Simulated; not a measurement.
# SrTiO3: P on a O site, part 2 of 4

Aim: put P on a O site into a supercell of SrTiO3, relax it, and see where its spin, its levels and any extra charge sit.

DFT PBE, scalar-relativistic, plane waves, PAW.

**3. Relaxing the defect cell**

Atoms within 3.2 Å of the site are nudged at random by about 0.03 Å and given small starting moments, so that symmetry and spin can break.

The input, input.yaml:

```yaml
crystal:
  lattice:
    - [7.81056, 0.0, 0.0]
    - [0.0, 7.81056, 0.0]
    - [0.0, 0.0, 7.81056]
  atoms:
    - { symbol: Sr, position: [0.2480097028, 0.242339185, 0.2476064631], spin: 0.5 }
    - { symbol: Sr, position: [0.2501861099, 0.2553004368, 0.7495136074], spin: 0.5 }
    - { symbol: Sr, position: [0.2497195106, 0.749123694, 0.2476011769], spin: 0.5 }
    - { symbol: Sr, position: [0.2592308817, 0.7549226273, 0.7498867998], spin: 0.5 }
    - { symbol: Sr, position: [0.75, 0.25, 0.25] }
    - { symbol: Sr, position: [0.75, 0.25, 0.75] }
    - { symbol: Sr, position: [0.75, 0.75, 0.25] }
    - { symbol: Sr, position: [0.75, 0.75, 0.75] }
    - { symbol: Ti, position: [0.0012591413, 0.0066806258, -0.0001009693], spin: 0.5 }
    - { symbol: Ti, position: [0.0, 0.0, 0.5] }
    - { symbol: Ti, position: [0.0, 0.5, 0.0] }
    - { symbol: Ti, position: [0.0, 0.5, 0.5] }
    - { symbol: Ti, position: [0.5032362128, 0.0011662126, -0.0038812191], spin: 0.5 }
    - { symbol: Ti, position: [0.5, 0.0, 0.5] }
    - { symbol: Ti, position: [0.5, 0.5, 0.0] }
    - { symbol: Ti, position: [0.5, 0.5, 0.5] }
    - { symbol: P, position: [0.2483213561, 0.0049585875, 0.0011339113], spin: 0.5 }
    - { symbol: O, position: [0.25, 0.0, 0.5] }
    - { symbol: O, position: [0.25, 0.5, 0.0] }
    - { symbol: O, position: [0.25, 0.5, 0.5] }
    - { symbol: O, position: [0.75, 0.0, 0.0] }
    - { symbol: O, position: [0.75, 0.0, 0.5] }
    - { symbol: O, position: [0.75, 0.5, 0.0] }
    - { symbol: O, position: [0.75, 0.5, 0.5] }
    - { symbol: O, position: [0.0058377671, 0.252439447, -0.0029472926], spin: 0.5 }
    - { symbol: O, position: [0.0, 0.25, 0.5] }
    - { symbol: O, position: [0.0041723293, 0.7514196811, -0.001499011], spin: 0.5 }
    - { symbol: O, position: [0.0, 0.75, 0.5] }
    - { symbol: O, position: [0.4966532708, 0.2524630103, -0.0060646041], spin: 0.5 }
    - { symbol: O, position: [0.5, 0.25, 0.5] }
    - { symbol: O, position: [0.4982506056, 0.7452895515, -0.0026732023], spin: 0.5 }
    - { symbol: O, position: [0.5, 0.75, 0.5] }
    - { symbol: O, position: [0.0051091953, -0.0010832122, 0.2520696249], spin: 0.5 }
    - { symbol: O, position: [-0.0036806397, 0.0092672539, 0.7563430112], spin: 0.5 }
    - { symbol: O, position: [0.0, 0.5, 0.25] }
    - { symbol: O, position: [0.0, 0.5, 0.75] }
    - { symbol: O, position: [0.4981349865, 0.005322692, 0.2548636961], spin: 0.5 }
    - { symbol: O, position: [0.4919508948, 0.0039515117, 0.7480390816], spin: 0.5 }
    - { symbol: O, position: [0.5, 0.5, 0.25] }
    - { symbol: O, position: [0.5, 0.5, 0.75] }
magnetization:
  spin_polarized: true
basis:
  ecutwfc: 420
  fft_grid_basis: typed
kpoints:
  mp_grid: { grid: [2, 2, 2] }
hamiltonian:
  xc: pbe
  pseudopotentials: { kind: paw }
scf:
  occupations: { method: gaussian, width: 0.05 }
output:
  forces: true
  stress: false
  eigenvalues: false
  bader: false
  write_density: false
  volumetric_format: npy
  populations: true
relax:
  adjacent_minimum: "off"
  max_steps: 30
  f_tol: 0.05
```

Run with:

```sh
dft run input.yaml --threads 4 --pin off --max-ram 10240MiB --backend cpu --events-out ev --progress --plain --runs-dir out
```

The program printed:

```text
settings of this run that can trade accuracy for cost: output.eigenvalues: false. Do not mix this run's numbers with those of runs without the same settings; the input reference describes each key
Warning: RAYON_NUM_THREADS=4 ignored (pool sized by the plan → 4); use --threads N
Engine: dft, aarch64-unknown-linux-gnu
Pseudopotentials: kind: paw
Pseudopotential: Sr, paw, valence charge 10, recommended cutoff 420 eV (normal), Sr.paw
Pseudopotential: Ti, paw, valence charge 12, recommended cutoff 420 eV (normal), Ti.paw
Pseudopotential: P, paw, valence charge 5, recommended cutoff 420 eV (normal), P.paw
Pseudopotential: O, paw, valence charge 6, recommended cutoff 420 eV (normal), O.paw
Functional definition: PBE
  parameter kappa = 0.804
  parameter beta = 0.06672455060314922
  exchange = pbe_x(kappa = kappa, mu = beta*pi^2/3)
  correlation = pbe_c(beta = beta)
Crystal: 40 atoms, lattice volume = 476.482 Å³
Basis set: ecut = 420 eV, 9315 PW (Γ), exchange–correlation on 108×108×108 points (8 copies of the dense FFT grid, shifted against one another)
Bands: 204, of which v1, the nominal top of the filled ones, is band 160 counted from 1 (159 counted from 0)
Symmetry: 1 space group operations
Space group: P1 (ITA 1), of the structure as read, at distance tolerance 7.8e-5 Å
Magnetic group: BNS 1.1 (UNI 1), of the structure as read, at distance tolerance 7.8e-5 Å
k-points: 8
Non-local potential: Sr, projectors of the file, l = 0: 3, l = 1: 2, l = 2: 2
Non-local potential: Ti, projectors of the file, l = 0: 3, l = 1: 2, l = 2: 3, l = 3: 1
Non-local potential: P, projectors of the file, l = 0: 2, l = 1: 2, l = 2: 2
Non-local potential: O, projectors of the file, l = 0: 2, l = 1: 2, l = 2: 1
PAW form: soft (Blöchl's): semilocal exchange-correlation on the pseudo side does not see the compensation charge
PAW one-centre angular grid: Sr, 110 points (default); XC on 64 Gauss nodes
PAW one-centre angular grid: Ti, 590 points (default); XC on 64 Gauss nodes
PAW one-centre angular grid: P, 110 points (default); XC on 64 Gauss nodes
PAW one-centre angular grid: O, 110 points (default); XC on 64 Gauss nodes
Initial density: superposition of atomic densities (chi_scale 0.1, normalization cell, long waves kept (reshape's long-wave potential 0.18 eV rms))
Starting moments: Σ|m| = 7.5 μB on 15 of 40 sites
Initial wavefunctions: pseudopotential atomic-orbital guess
Functional: x = pbe(κ = 0.804, μ = 0.2195149727645171), c = pbe(β = 0.06672455060314922)
SCF iter   1: F=—  HF=-62197.254517 eV  |F-HF|=—  |Δ(HF+E_count)|=         —  Δρ=3.76e-2 (↑3.76e-2 ↓3.31e-2)  dr2=2.26e1  dr2_m=1.32e0  M=1.271 μB ∫|m|=2.042 μB  β_m=0.30  ethr=3.10e-3  ⟨swp⟩=8.0  Hψ=16597  notcnv=0  defer=140
Mixer restart at iter 1: flushing history
preconditioner: auto → Kerker (q_TF=auto, 2.552 Å⁻¹)  [metal: Δε(μ)=0.027 eV  Ē_g=12.748 eV  σ=0.050 eV  W_gap=0.30  n_scr=146 (ndim 8)  ℏωp=26.3 eV  f_vac=0.000  D(μ)=7.55/eV (n_scr^D=32)]
spin=Collinear: Kerker preconditioning applied to the charge; magnetization (m = ρ↑ − ρ↓) channel mixes plain (no charge-response kernel on spin).
SCF iter   2: F=—  HF=-62201.882664 eV  |F-HF|=—  |Δ(HF+E_count)|=    4.63e0  Δρ=2.54e-2 (↑2.39e-2 ↓2.54e-2)  dr2=1.35e1  dr2_m=7.92e-1  M=0.998 μB ∫|m|=1.647 μB  β_m=0.61  ethr=3.10e-3  ⟨swp⟩=2.1  Hψ=4303  notcnv=0  defer=613
preconditioner: auto → Resta (q_TF=auto, 2.552 Å⁻¹)  ε∞=5.3  [insulator: Δε(μ)=0.066 eV  Ē_g=12.677 eV  σ=0.050 eV  W_gap=0.65  n_scr=146 (ndim 8)  ℏωp=26.3 eV  f_vac=0.000  D(μ)=2.14/eV (n_scr^D=6)  ε∞_Penn≈5.3]
spin=Collinear: Resta preconditioning applied to the charge; magnetization (m = ρ↑ − ρ↓) channel mixes plain (no charge-response kernel on spin).
SCF iter   3: F=—  HF=-62214.446047 eV  |F-HF|=—  |Δ(HF+E_count)|=    1.26e1  Δρ=8.19e-3 (↑8.19e-3 ↓7.57e-3)  dr2=1.31e0  dr2_m=5.00e-2  M=0.749 μB ∫|m|=0.990 μB  β_m=0.67  ethr=3.10e-3  ⟨swp⟩=3.1  Hψ=5532  notcnv=0  defer=613
SCF iter   4: F=—  HF=-62214.754079 eV  |F-HF|=—  |Δ(HF+E_count)|=   3.08e-1  Δρ=4.46e-3 (↑4.12e-3 ↓4.46e-3)  dr2=3.35e-1  dr2_m=3.96e-3  M=0.708 μB ∫|m|=0.826 μB  β_m=0.70  ethr=4.10e-4  ⟨swp⟩=3.9  Hψ=6126  notcnv=0  defer=578
SCF iter   5: F=—  HF=-62214.847668 eV  |F-HF|=—  |Δ(HF+E_count)|=   9.36e-2  Δρ=2.67e-3 (↑2.67e-3 ↓2.60e-3)  dr2=1.33e-1  dr2_m=1.08e-3  M=0.702 μB ∫|m|=0.788 μB  β_m=0.67  ethr=1.05e-4  ⟨swp⟩=3.8  Hψ=6024  notcnv=0  defer=579
SCF iter   6: F=—  HF=-62214.855254 eV  |F-HF|=—  |Δ(HF+E_count)|=         —  Δρ=9.25e-4 (↑9.25e-4 ↓8.72e-4)  dr2=1.46e-2  dr2_m=3.88e-4  M=0.701 μB ∫|m|=0.768 μB  β_m=0.67  ethr=4.18e-5  ⟨swp⟩=2.1  Hψ=4785  notcnv=0  defer=577
Mixer restart at iter 6: flushing history
SCF iter   7: F=—  HF=-62214.850952 eV  |F-HF|=—  |Δ(HF+E_count)|=   4.30e-3  Δρ=5.04e-4 (↑5.04e-4 ↓4.93e-4)  dr2=4.55e-3  dr2_m=7.37e-5  M=0.702 μB ∫|m|=0.763 μB  β_m=0.67  ethr=4.59e-6  ⟨swp⟩=2.1  Hψ=5396  notcnv=0  defer=577
SCF iter   8: F=—  HF=-62214.851450 eV  |F-HF|=—  |Δ(HF+E_count)|=   4.98e-4  Δρ=2.95e-4 (↑2.95e-4 ↓2.81e-4)  dr2=1.41e-3  dr2_m=2.35e-5  M=0.700 μB ∫|m|=0.758 μB  β_m=0.70  ethr=1.43e-6  ⟨swp⟩=2.0  Hψ=5045  notcnv=0  defer=580
SCF iter   9: F=—  HF=-62214.851939 eV  |F-HF|=—  |Δ(HF+E_count)|=   4.89e-4  Δρ=1.67e-4 (↑1.67e-4 ↓1.52e-4)  dr2=5.74e-4  dr2_m=1.97e-6  M=0.701 μB ∫|m|=0.756 μB  β_m=0.59  ethr=4.42e-7  ⟨swp⟩=2.0  Hψ=5010  notcnv=0  defer=580
SCF iter  10: F=—  HF=-62214.851966 eV  |F-HF|=—  |Δ(HF+E_count)|=   2.66e-5  Δρ=3.81e-5 (↑3.44e-5 ↓3.81e-5)  dr2=3.68e-5  dr2_m=1.31e-7  M=0.701 μB ∫|m|=0.755 μB  β_m=0.79  ethr=1.80e-7  ⟨swp⟩=2.1  Hψ=4447  notcnv=0  defer=580
SCF iter  11: F=-62214.851984 eV  HF=-62214.851988 eV  |F-HF|=3.52e-6  |Δ(HF+E_count)|=   2.21e-5  Δρ=2.11e-5 (↑2.11e-5 ↓2.02e-5)  dr2=7.32e-6  dr2_m=5.52e-9  M=0.701 μB ∫|m|=0.755 μB  ethr=1.15e-8  ⟨swp⟩=2.2  Hψ=11238  notcnv=0
WARN: the starting moments were not kept: the SCF closed with an absolute magnetisation of 7.6e-1 μB, 7.4e-1 μB with each atom counted by its net moment, where they sum to 7.5 μB in size (15 sites). That is at most 0.1 of that sum. The system's moment may be that small; this SCF shows only that its start led to no larger one. To try another start: change the starting moments (crystal.atoms[].spin, magnetization.per_species, magnetization.initial_magnetization, or on a non-collinear deck that types none of these the spinor_matrix: blocks that start its atoms; where the total moment is fixed, keep their sum and leave initial_magnetization as it is; typed ones take the place of any that the run laid by itself, positive ones on a crystal's lanthanoids without a Hubbard term where scf.initial_density.shell_occupations: [] is typed); see also scf.mixing.spin_hold.
SCF 1 converged in 11 iterations: F = -62214.851984 eV  dr2 = 7.32e-6
relax step   1: F+E_penalty+E_count = -62214.85198438 eV  Δ(F+E_penalty+E_count) = +0.000e0 eV  max|allowed force component| = 9.003e0 eV/Å  Δτ_max = 0.0000 Å  (11 SCF iters, dr2 threshold 6.25e-5 eV, accepted)
[... 17 lines left out ...]
relax step   2: F+E_penalty+E_count = -62216.67981909 eV  Δ(F+E_penalty+E_count) = -1.828e0 eV  max|allowed force component| = 1.434e0 eV/Å  Δτ_max = 0.1957 Å  (10 SCF iters, dr2 threshold 1.00e-4 eV, accepted)
[... 45 lines left out ...]
relax step   5: F+E_penalty+E_count = -62217.59841625 eV  Δ(F+E_penalty+E_count) = -1.487e-1 eV  max|allowed force component| = 4.001e-1 eV/Å  Δτ_max = 0.1469 Å  (12 SCF iters, dr2 threshold 5.29e-6 eV, accepted)
[... 74 lines left out ...]
relax step  10: F+E_penalty+E_count = -62217.56664538 eV  Δ(F+E_penalty+E_count) = +3.149e-1 eV  max|allowed force component| = 7.887e-1 eV/Å  Δτ_max = 0.1981 Å  (10 SCF iters, dr2 threshold 5.39e-6 eV, rejected (line search))
[... 75 lines left out ...]
relax step  15: F+E_penalty+E_count = -62217.92749914 eV  Δ(F+E_penalty+E_count) = -1.196e-2 eV  max|allowed force component| = 1.288e-1 eV/Å  Δτ_max = 0.0663 Å  (8 SCF iters, dr2 threshold 7.96e-6 eV, accepted)
[... 51 lines left out ...]
relax step  19: F+E_penalty+E_count = -62217.93601349 eV  Δ(F+E_penalty+E_count) = -2.233e-6 eV  max|allowed force component| = 2.142e-2 eV/Å  Δτ_max = 0.0000 Å  (5 SCF iters, accepted)
SCF converged after 5 iterations
Magnetization: 1.0000 μB (160.0000 up, 159.0000 down)
Absolute magnetization: 1.1119 μB (∫|ρ↑−ρ↓|, with the PAW one-centre terms)
Spin contamination: 0.0048 ħ² per cell (⟨S²⟩ above its minimum at these occupations)
Per-site moments (μB) at R_I (Å): [(0.004218247949108439, 1.0782941005702993), (0.005554452640782316, 1.0475117324679972), (0.00870582787302731, 1.0681732895445084), (0.017585178211091408, 1.0530800709232377), (4.254263227170709e-5, 0.9912341743632285), (0.0009005077564832665, 1.0483646611101893), (7.73224121759405e-5, 1.0066731649430936), (0.0003472536968297792, 1.058975801038353), (-0.0063381312882983855, 0.7578523758092012), (0.008896314587276471, 0.7578120564468425), (-0.0014825082411907883, 0.757227892015922), (7.747946091786398e-5, 0.7770674725168814), (-0.0053115472167164805, 0.7571285075983856), (0.011287570047818121, 0.7560488387445656), (-0.0014644955202059804, 0.7576714178497883), (0.000179816671349501, 0.7775277380282909), (0.30406980459068683, 0.9231870895556742), (0.007311144372838762, 0.7909404727219443), (0.000191469209824031, 0.8178890157731494), (0.006250377907232564, 0.7954639590068112), (-0.0021570869194908106, 0.7655260332748502), (0.010357832822785662, 0.786194224008616), (0.0005109793608035211, 0.7895971474724601), (0.0001592754063525463, 0.7947787648399355), (0.0004722002041861675, 0.7701244621617365), (8.750790196081118e-5, 0.8013673175499343), (0.00010669093674118225, 0.757227892015922), (2.845439037726132e-5, 0.8050715144582148), (0.0005889136626778893, 0.7695527014024643), (1.2024432615651348e-5, 0.8003962711899976), (0.00021068250369090727, 0.7576714178497883), (-1.2350016599204387e-5, 0.8066211920523129), (0.056744390253010896, 0.7578120564468425), (0.04793307499260418, 0.7578523758092012), (0.0002331369317207623, 0.7770674725168814), (0.00037539834373981465, 0.7924128504905248), (0.054201347137586696, 0.7560488387445656), (0.04489019512646756, 0.7571285075983856), (0.0002623199278687583, 0.7775277380282909), (0.0002828053826403159, 0.7915464138382777)]
Free energy (F): -62217.936013 eV
Harris-Foulkes:  -62217.936014 eV  (|F-HF|=3.30e-8)
Internal energy: -62217.935990 eV  (E = F + TS)
E sigma→0 (E₀):  -62217.936001 eV
Entropy (-TS):   -0.000024 eV (-0.001 meV/atom)
Fermi energy:    11.499076 eV
--- Per-component energies (eV) ---
  E_band       = -1545.663904
  E_kinetic    = 8313.303664
  E_local      = -18990.152448  (includes V_loc(G=0)·N_el)
  E_nonlocal   = 2780.510975
  E_hartree    = 6700.385119
  E_xc         = -3968.236157
  E_vxc        = -4556.415076  (∫ρ·V_xc dr)
  E_paw        = -34126.489720  (= ΣΔE_a)
  E_vpaw       = -2493.743164  (= ΣTr[D̂ρ^β])
  E_aug_tail   = 0.057152  (compensation charges beyond the density's cutoff)
  E_ewald      = -22927.314574
  E_smearing   = -0.000024  (= −TS)
  E_closure    = 0.000000  (closes the sum)
  Σ components = -62217.936013   (vs F -62217.936013, Δ=0.00e0)
--- Forces (eV/Å), atoms counted from 1 ---
  atom   1  Sr     0.00053661     0.00705097    -0.00939065
  atom   2  Sr     0.00139212    -0.01090318     0.01381239
  atom   3  Sr     0.00104268    -0.00550069    -0.00130656
  atom   4  Sr    -0.00028480     0.00212918    -0.00141054
  atom   5  Sr     0.00112140     0.00519069    -0.00718904
  atom   6  Sr    -0.00059589     0.00296215     0.00202752
  atom   7  Sr    -0.00127110     0.00593008    -0.00260353
  atom   8  Sr     0.00001255    -0.00237236     0.00443888
  atom   9  Ti    -0.00642504     0.01621973    -0.01334164
  atom  10  Ti     0.01615243     0.00030176     0.00764084
  atom  11  Ti    -0.00111593     0.00107213    -0.00916368
  atom  12  Ti     0.00522808     0.00381385     0.00281019
  atom  13  Ti    -0.00203806     0.01471529     0.00036329
  atom  14  Ti    -0.02028854    -0.00027409     0.01165799
  atom  15  Ti    -0.00074195    -0.00155606    -0.00519760
  atom  16  Ti    -0.00484248     0.00084543     0.00108011
  atom  17  P      0.00505397    -0.01379802    -0.00256676
  atom  18  O     -0.00268500    -0.00736211     0.00133583
  atom  19  O      0.00322794     0.00299787     0.00039803
  atom  20  O     -0.00192959     0.00025889     0.00094821
  atom  21  O      0.00104041    -0.01110113    -0.00531349
  atom  22  O      0.00432375    -0.00050901    -0.00570720
  atom  23  O     -0.00310204    -0.00306465    -0.00256654
  atom  24  O     -0.00042961    -0.00083124     0.00154674
  atom  25  O     -0.02142181     0.00527828     0.01023112
  atom  26  O     -0.00859125     0.00003505    -0.00441491
  atom  27  O     -0.01423046    -0.00670479     0.00269429
  atom  28  O     -0.00154586    -0.00080487    -0.00337187
  atom  29  O      0.01956330     0.00988178     0.00868096
  atom  30  O      0.00802436     0.00380463    -0.00773294
  atom  31  O      0.01625322    -0.01338926    -0.00029529
  atom  32  O     -0.00009045    -0.00282365    -0.00397888
  atom  33  O      0.00038849     0.00243071     0.00015730
  atom  34  O      0.00317693    -0.00732957     0.00529085
  atom  35  O      0.00251461     0.00402492     0.00271796
  atom  36  O     -0.00253502    -0.00165164    -0.00091064
  atom  37  O      0.00585433     0.00489072    -0.00006952
  atom  38  O     -0.00200040    -0.00763249     0.00329110
  atom  39  O     -0.00178663     0.00318311     0.00561662
  atom  40  O      0.00308375     0.00063039    -0.00031973
  max |Σ_I F_I| component: 1.11e-4 eV/Å
--- Relaxed structure (19 steps of the walk, 17 accepted, 0 SCFs on fresh bases) ---
  F+E_penalty+E_count = -62217.93601349 eV   max|allowed force component| = 2.142e-2 eV/Å
  atoms:
    - { symbol: Sr, position: [0.24882955897472017, 0.2574323935972696, 0.23898178300297687] }
    - { symbol: Sr, position: [0.24826785161762, 0.26201950053768974, 0.7446901047624036] }
    - { symbol: Sr, position: [0.24810582723358598, 0.7369010931189516, 0.25863893066513344] }
    - { symbol: Sr, position: [0.24946446857482565, 0.7251229545656629, 0.7257220242424584] }
    - { symbol: Sr, position: [0.7486536110731891, 0.26799404201860066, 0.25223155381208306] }
    - { symbol: Sr, position: [0.7498757972264875, 0.26717635538623197, 0.7355903699845441] }
    - { symbol: Sr, position: [0.7478750564378904, 0.7465468921331218, 0.2527769302487234] }
    - { symbol: Sr, position: [0.7496820716866047, 0.746623399481237, 0.7348549556547189] }
    - { symbol: Ti, position: [-0.03149418287428311, 0.015556962861382886, -0.00989112837324871] }
    - { symbol: Ti, position: [-0.0036121060753565933, 0.0018313982086973774, 0.4888135407860304] }
    - { symbol: Ti, position: [-0.007230556993328712, 0.5132769636856578, -0.007517456481827622] }
    - { symbol: Ti, position: [-0.0024161152189099947, 0.4993760576042673, 0.49211588575444043] }
    - { symbol: Ti, position: [0.5329776808774815, 0.016053719632062823, -0.01057905905391928] }
    - { symbol: Ti, position: [0.4918300295297729, 0.0016061563908565473, 0.490923474042771] }
    - { symbol: Ti, position: [0.5041762170633444, 0.5134411584587013, -0.00780964123368699] }
    - { symbol: Ti, position: [0.4982107226450902, 0.49878995030606893, 0.4920280436676403] }
    - { symbol: P, position: [0.2509108382961314, -0.0333771290400302, -0.020550591563155036] }
    - { symbol: O, position: [0.25307340447344845, 0.0031710032628331497, 0.5480132163742764] }
    - { symbol: O, position: [0.25078542241387736, 0.515380042426544, 0.007436905236664646] }
    - { symbol: O, position: [0.25141212632329435, 0.49280192555491575, 0.48851760326007176] }
    - { symbol: O, position: [0.7506246618742428, 0.009940785923021693, 0.08472359138588303] }
    - { symbol: O, position: [0.7532347146262774, -0.005121496026444443, 0.4694878339328489] }
    - { symbol: O, position: [0.7504305207187477, 0.47711414620625203, -0.012613820228811794] }
    - { symbol: O, position: [0.7514004556922574, 0.5036446731828269, 0.5072239972293496] }
    - { symbol: O, position: [-0.002466954199641423, 0.2521822502546041, 0.007483013229218182] }
    - { symbol: O, position: [-0.0007658010323383921, 0.2507466783151035, 0.49893942152697873] }
    - { symbol: O, position: [-0.0417183825616024, 0.745705255382397, -0.0024123943188505397] }
    - { symbol: O, position: [0.007943692914231335, 0.7486103386223616, 0.5067464198957762] }
    - { symbol: O, position: [0.503862561000098, 0.25228828336912995, 0.009338298031318719] }
    - { symbol: O, position: [0.5061900975715999, 0.2505434204156527, 0.49712735343567827] }
    - { symbol: O, position: [0.542594512507323, 0.7454295025133201, -0.004885074568484151] }
    - { symbol: O, position: [0.49680053816708, 0.7485886209942055, 0.5087118441800287] }
    - { symbol: O, position: [0.040995766967372636, -0.004209843183473273, 0.25795149554011976] }
    - { symbol: O, position: [-0.049142653974176165, 0.007561745403927445, 0.7556858821887132] }
    - { symbol: O, position: [-0.007581843832102454, 0.504351819866803, 0.25103627219775904] }
    - { symbol: O, position: [0.011090232933102432, 0.49580963474712597, 0.7478394532306856] }
    - { symbol: O, position: [0.4613077119988047, -0.00642957300373152, 0.25839323488074806] }
    - { symbol: O, position: [0.5527953776385603, 0.009013866111987574, 0.7553662827118652] }
    - { symbol: O, position: [0.5092482994820381, 0.506228517036057, 0.2510662344793108] }
    - { symbol: O, position: [0.49017009312263865, 0.49383783797814945, 0.7476942901507658] }
--- Löwdin populations: 40 sites ---
  site symbol       q [e]    m [muB]
     0     Sr      8.2700     0.0018
     1     Sr      8.2740     0.0028
     2     Sr      8.2703     0.0040
     3     Sr      8.2696     0.0097
     4     Sr      8.2630     0.0001
     5     Sr      8.2654     0.0003
     6     Sr      8.2649    -0.0000
     7     Sr      8.2677     0.0001
     8     Ti     10.9642    -0.0102
     9     Ti     10.8020     0.0119
    10     Ti     10.8175    -0.0022
    11     Ti     10.8296    -0.0000
    12     Ti     10.9663    -0.0075
    13     Ti     10.8017     0.0163
    14     Ti     10.8155    -0.0022
    15     Ti     10.8288     0.0001
    16      P      5.6203     0.6908
    17      O      6.8810     0.0079
    18      O      6.9210     0.0001
    19      O      6.8947     0.0058
    20      O      6.8039    -0.0034
    21      O      6.8612     0.0114
    22      O      6.8430     0.0006
    23      O      6.8954     0.0002
    24      O      6.8563     0.0008
    25      O      6.8632     0.0002
    26      O      6.8308     0.0008
    27      O      6.8968     0.0000
    28      O      6.8538     0.0009
    29      O      6.8631     0.0001
    30      O      6.8328     0.0009
    31      O      6.8965    -0.0000
    32      O      6.8200     0.0622
    33      O      6.8305     0.0564
    34      O      6.8690     0.0002
    35      O      6.8956     0.0004
    36      O      6.8148     0.0593
    37      O      6.8323     0.0527
    38      O      6.8715     0.0003
    39      O      6.8919     0.0003
  spilling = 0.008118 (of n_electrons = 319.000000)
settings of this run that can trade accuracy for cost: output.eigenvalues: false. Do not mix this run's numbers with those of runs without the same settings; the input reference describes each key
```

It took 24 min on 4 threads of Arm Neoverse N1, shared host; peak memory 2.8 GiB.

```tsv
step	energy from step 1 (eV)	largest force component (eV/Å)
1	0.000	9.003
2	-1.828	1.434
3	-2.288	0.646
4	-2.598	0.217
5	-2.746	0.400
6	-2.865	0.494
7	-2.908	0.689
8	-3.026	0.222
9	-3.030	0.228
10	-2.715	0.789
11	-3.035	0.135
12	-3.045	0.127
13	-3.057	0.102
14	-3.064	0.110
15	-3.076	0.129
16	-3.028	0.298
17	-3.080	0.130
18	-3.084	0.022
19	-3.084	0.021
```

(Part 2 of 4 ends here.)
